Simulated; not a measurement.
# BBrGeH4: single points with varied inputs, part 2 of 2

Gaussian basis; the settings change from run to run. Earlier steps stand in the parts before.

## Step 7: LC-wPBE/ANO-RCC-VTZP

Set apart from the defaults: density fitting with def2-universal-jkfit.

File in.yaml:

```yaml
crystal:
  periodic: [false, false, false]
  atoms:
    - {symbol: B, position_ang: [-1.063892, -0.117425, -0.727447]}
    - {symbol: Ge, position_ang: [0.613787, -0.115431, 0.457629]}
    - {symbol: Br, position_ang: [1.642291, 1.968005, 0.457215]}
    - {symbol: H, position_ang: [-1.689001, -1.130310, -0.829193]}
    - {symbol: H, position_ang: [-1.421286, 0.859708, -1.307104]}
    - {symbol: H, position_ang: [0.295386, -0.423662, 1.931455]}
    - {symbol: H, position_ang: [1.683816, -1.108984, -0.028255]}
basis:
  gaussian: {orbitals: ANO-RCC-VTZP, fitting: {mean_field: def2-universal-jkfit}}
hamiltonian: {xc: {name: LC-wPBE}}
output: {forces: true}
```

On the command line:

```bash
$ dft run in.yaml --threads 2 --pin off --events-out ev --progress --plain --max-ram 4352MiB
```

Log, cut to the lines that bear on the results:

```text
Functional definition: LC-wPBE
  name "LC-wPBE"
  cite "Vydrov & Scuseria, J. Chem. Phys. 125, 234109 (2006) doi:10.1063/1.2409292"
  cite "Heyd & Scuseria, J. Chem. Phys. 120, 7274 (2004) doi:10.1063/1.1668634"
  cite "Ernzerhof & Perdew, J. Chem. Phys. 109, 3313 (1998) doi:10.1063/1.476928"
  cite "Perdew, Burke & Ernzerhof, Phys. Rev. Lett. 77, 3865 (1996) doi:10.1103/PhysRevLett.77.3865"
  parent pbe
[...]
679 factors; integrals over basis functions are off by at most 9.4e-1 eV
679 factors; integrals over basis functions are off by at most 2.8e-3 eV
[...]
mean field -128759.35931600 eV, -4731.8191786346 hartree, gradient 1.4e-5 eV, S^2 0.000000; 0 other end points of the search recorded, 0 dependent functions left out
[...]
reference -128759.35931601 eV, -4731.8191786350 hartree; 38, 38 occupied and 134, 134 virtual orbitals, 679 factors
Total energy: -128759.35931601 eV, -4731.8191786350 hartree
Relativity: scalar
Atom 0 at    -1.063892    -0.117425    -0.727447 Å, force     0.162539     0.019509     0.107486 eV/Å
Atom 1 at     0.613787    -0.115431     0.457629 Å, force     0.087207    -0.092360     0.094487 eV/Å
Atom 2 at     1.642291     1.968005     0.457215 Å, force    -0.155268    -0.307498    -0.002086 eV/Å
Atom 3 at    -1.689001    -1.130310    -0.829193 Å, force     0.050341     0.060302     0.016107 eV/Å
Atom 4 at    -1.421286     0.859708    -1.307104 Å, force     0.031509    -0.057259     0.041192 eV/Å
Atom 5 at     0.295386    -0.423662     1.931455 Å, force     0.081721     0.104710    -0.368380 eV/Å
Atom 6 at     1.683816    -1.108984    -0.028255 Å, force    -0.258049     0.272596     0.111194 eV/Å
Dipole moment:    -0.324361    -0.409791    -0.086297 e Å
```

It took 8 s on 2 threads of Arm Neoverse V1, shared host; peak memory 0.47 GiB.

Largest force 0.392 eV/Å, dipole 2.54 D.

## Step 8: CAM-B3LYP/def2-mTZVPP

Set apart from the defaults: a grid of angular degree 11, high accuracy.

in.yaml, as its differences from that of step 7:

```diff
@@ -11,4 +11,5 @@
 basis:
-  gaussian: {orbitals: ANO-RCC-VTZP, fitting: {mean_field: def2-universal-jkfit}}
-hamiltonian: {xc: {name: LC-wPBE}}
+  gaussian: {orbitals: def2-mTZVPP, final_grid: {core_spheres: 5, valence_spheres: 4, degree: 11}}
+hamiltonian: {xc: {name: CAM-B3LYP}}
+accuracy: high
 output: {forces: true}
```

The command is unchanged.

Log, cut to the lines that bear on the results:

```text
Functional definition: CAM-B3LYP
  name "CAM-B3LYP"
  cite "Yanai, Tew & Handy, Chem. Phys. Lett. 393, 51 (2004) doi:10.1016/j.cplett.2004.06.011"
  cite "Iikura, Tsuneda, Yanai & Hirao, J. Chem. Phys. 115, 3540 (2001) doi:10.1063/1.1383587"
  cite "Becke, Phys. Rev. A 38, 3098 (1988) doi:10.1103/PhysRevA.38.3098"
  cite "Lee, Yang & Parr, Phys. Rev. B 37, 785 (1988) doi:10.1103/PhysRevB.37.785"
  cite "Vosko, Wilk & Nusair, Can. J. Phys. 58, 1200 (1980) doi:10.1139/p80-159"
[...]
  # Exact exchange under (alpha + beta erf(omega r))/r, Becke's under what is left of 1/r.
[...]
2155 factors; integrals over basis functions are off by at most 1.4e-8 eV
431 factors; integrals over basis functions are off by at most 2.2e-9 eV
[...]
mean field -127312.26099804 eV, -4678.6392963281 hartree, gradient 4.5e-8 eV, S^2 0.000000; 0 other end points of the search recorded, 0 dependent functions left out
[...]
reference -127312.26101414 eV, -4678.6392969197 hartree; 38, 38 occupied and 73, 73 virtual orbitals, 2155 factors
Total energy: -127312.26101414 eV, -4678.6392969197 hartree
Atom 0 at    -1.063892    -0.117425    -0.727447 Å, force    -0.053912     0.021920    -0.044437 eV/Å
Atom 1 at     0.613787    -0.115431     0.457629 Å, force     0.065276    -0.283332     0.144463 eV/Å
Atom 2 at     1.642291     1.968005     0.457215 Å, force     0.024574     0.116344    -0.023236 eV/Å
Atom 3 at    -1.689001    -1.130310    -0.829193 Å, force     0.048503     0.116070    -0.005146 eV/Å
Atom 4 at    -1.421286     0.859708    -1.307104 Å, force     0.032860    -0.117785     0.062780 eV/Å
Atom 5 at     0.295386    -0.423662     1.931455 Å, force     0.024492     0.032346    -0.185508 eV/Å
Atom 6 at     1.683816    -1.108984    -0.028255 Å, force    -0.141793     0.114437     0.051084 eV/Å
Dipole moment:    -0.333963    -0.443346    -0.081344 e Å
```

Wall time 5.5 s (2 threads of Arm Neoverse V1, shared host); peak memory 0.5 GiB.

Largest force 0.325 eV/Å, dipole 2.69 D.

## Step 9: wB97X/cc-pVTZ

This run has multiplicity 3, restricted open-shell orbitals.

in.yaml, as its differences from that of step 8:

```diff
@@ -11,5 +11,5 @@
 basis:
-  gaussian: {orbitals: def2-mTZVPP, final_grid: {core_spheres: 5, valence_spheres: 4, degree: 11}}
-hamiltonian: {xc: {name: CAM-B3LYP}}
-accuracy: high
+  gaussian: {orbitals: cc-pVTZ}
+magnetization: {spin_polarized: false, initial_magnetization: 2}
+hamiltonian: {xc: {name: wB97X}}
 output: {forces: true}
```

Launched as before.

Log, cut to the lines that bear on the results:

```text
Functional definition: wB97X
  name "wB97X"
  cite "Chai & Head-Gordon, J. Chem. Phys. 128, 084106 (2008) doi:10.1063/1.2834918"
  cite "Becke, J. Chem. Phys. 107, 8554 (1997) doi:10.1063/1.475007"
[...]
  # The coefficients of nought are those of the uniform gas.
[...]
      + exact_x_lr(omega)
[...]
      + integral(e_c_pw_opposite_spin*poly(b97_u_opposite, 1, cos1, cos2, cos3, cos4))
1255 factors; their error is unknown
243 factors; integrals over basis functions are off by at most 2.0e-5 eV
[...]
mean field -127306.89379527 eV, -4678.4420552644 hartree, gradient 3.5e-5 eV, S^2 2.000000; 0 other end points of the search recorded, 0 dependent functions left out
[...]
reference -127306.89376719 eV, -4678.4420542322 hartree; 39, 37 occupied and 133, 135 virtual orbitals, 1255 factors
Total energy: -127306.89376719 eV, -4678.4420542322 hartree
Atom 0 at    -1.063892    -0.117425    -0.727447 Å, force    -2.123754     0.226573    -1.580466 eV/Å
Atom 1 at     0.613787    -0.115431     0.457629 Å, force     1.383198     0.267550     0.884683 eV/Å
Atom 2 at     1.642291     1.968005     0.457215 Å, force    -0.435158    -0.517556    -0.125534 eV/Å
Atom 3 at    -1.689001    -1.130310    -0.829193 Å, force     0.755157    -0.600692     0.732289 eV/Å
Atom 4 at    -1.421286     0.859708    -1.307104 Å, force     0.811329     0.549144     0.390696 eV/Å
Atom 5 at     0.295386    -0.423662     1.931455 Å, force    -0.261232     0.073402    -0.052707 eV/Å
Atom 6 at     1.683816    -1.108984    -0.028255 Å, force    -0.129540     0.001578    -0.248961 eV/Å
Dipole moment:     0.246101    -0.222729     0.251667 e Å
```

It took 25 s on 2 threads of Arm Neoverse V1, shared host; peak memory 0.77 GiB.

Largest force 2.657 eV/Å, dipole 2.00 D.

## Step 10: PBEsol/ANO-RCC-VTZP

Set apart from the defaults: coordinates scaled by 1.05, a point charge of 2.00 e beside it, D3(BJ) with three-body dispersion.

File in.yaml:

```yaml
crystal:
  periodic: [false, false, false]
  atoms:
    - {symbol: B, position_ang: [-1.117087, -0.123296, -0.763820]}
    - {symbol: Ge, position_ang: [0.644477, -0.121202, 0.480510]}
    - {symbol: Br, position_ang: [1.724406, 2.066405, 0.480076]}
    - {symbol: H, position_ang: [-1.773451, -1.186825, -0.870653]}
    - {symbol: H, position_ang: [-1.492351, 0.902694, -1.372459]}
    - {symbol: H, position_ang: [0.310156, -0.444845, 2.028028]}
    - {symbol: H, position_ang: [1.768007, -1.164434, -0.029668]}
basis:
  gaussian: {orbitals: ANO-RCC-VTZP, point_charges: [{charge: 2.00, position_ang: [5.230, 0.585, 0.992]}]}
hamiltonian: {xc: {name: PBEsol}, dispersion: d3bjatm}
output: {forces: true}
```

Same command.

Log, cut to the lines that bear on the results:

```text
Functional definition: PBEsol
  name "PBEsol"
  cite "Perdew et al., Phys. Rev. Lett. 100, 136406 (2008) doi:10.1103/PhysRevLett.100.136406"
  cite "Perdew, Burke & Ernzerhof, Phys. Rev. Lett. 77, 3865 (1996) doi:10.1103/PhysRevLett.77.3865"
  parent pbesol
[...]
1371 factors; their error is unknown
[...]
mean field -128662.24602723 eV, -4728.2503310982 hartree, gradient 7.3e-5 eV, S^2 0.000000; 0 other end points of the search recorded, 0 dependent functions left out
[...]
reference -128662.24610347 eV, -4728.2503338997 hartree; 38, 38 occupied and 134, 134 virtual orbitals, 1371 factors
Total energy: -128662.30717309 eV, -4728.2525781669 hartree
Relativity: scalar
Atom 0 at    -1.117087    -0.123296    -0.763820 Å, force    -0.281973     0.122912    -0.340507 eV/Å
Atom 1 at     0.644477    -0.121202     0.480510 Å, force    -0.905026    -0.669581     0.027143 eV/Å
Atom 2 at     1.724406     2.066405     0.480076 Å, force     0.900667    -0.936659     0.164863 eV/Å
Atom 3 at    -1.773451    -1.186825    -0.870653 Å, force     0.758619     0.804818     0.274017 eV/Å
Atom 4 at    -1.492351     0.902694    -1.372459 Å, force     0.479052    -0.776084     0.634768 eV/Å
Atom 5 at     0.310156    -0.444845     2.028028 Å, force     0.424591     0.324482    -0.940379 eV/Å
Atom 6 at     1.768007    -1.164434    -0.029668 Å, force    -0.347753     0.694898     0.332979 eV/Å
Dipole moment:    -1.395544    -0.518160    -0.287041 e Å
```

Run time: 7.5 s. Hardware: 2 threads of Arm Neoverse V1, shared host; peak memory 0.3 GiB.

Largest force 1.310 eV/Å, dipole 7.28 D.

## Step 11: The runs in one table

```
                level  charge  multiplicity              geometry  functions  energy (eV)   time
    PBEsol/cc-pVTZ-DK       1             2               relaxed        172  -128651.104   13 s
       B97/def2-mTZVP       0             1               relaxed        103  -127299.836  4.5 s
   revPBE0/def2-TZVPD       0             1               relaxed        184  -127297.809   22 s
   LC-wPBE/def2-TZVPP       0             1               relaxed        183  -127288.676   18 s
    CAM-B3LYP/pcseg-2       0             1               relaxed        172  -127315.003  9.5 s
 LC-wPBE/ANO-RCC-VTZP       0             1               relaxed        172  -128759.359    8 s
CAM-B3LYP/def2-mTZVPP       0             1               relaxed        111  -127312.261  5.5 s
        wB97X/cc-pVTZ       0             3               relaxed        172  -127306.894   25 s
  PBEsol/ANO-RCC-VTZP       0             1  scaled, point charge        172  -128662.307  7.5 s
```

## Step 12: What came out

What follows sums up all 2 parts.

| quantity | value |
| --- | --- |
| runs | 9 |
| quickest | B97/def2-mTZVP, 4.5 s |
| slowest | wB97X/cc-pVTZ, 25 s |
| spread of total energies, same state and geometry | 1470.7 eV |
| dipole, same state and geometry | 2.39 to 2.69 D |

In words: wB97X/cc-pVTZ took 6 times as long as B97/def2-mTZVP. The jobs differ in tasks and options as well as level. Total energies at one charge and spin differ by 1471 eV between levels, so only differences within one level mean anything. Some of these runs are scalar-relativistic and others not, which shifts the totals of all-electron atoms past neon by eV; core potentials, where a basis has them, take the core out of the total altogether. At the PBE0-D4/def2-TZVP geometry and in the same state, runs without warnings or point charges leave forces up to 0.39 eV/Å (LC-wPBE/ANO-RCC-VTZP). At that geometry and state the dipole changes by 13 % between the lowest and highest value.
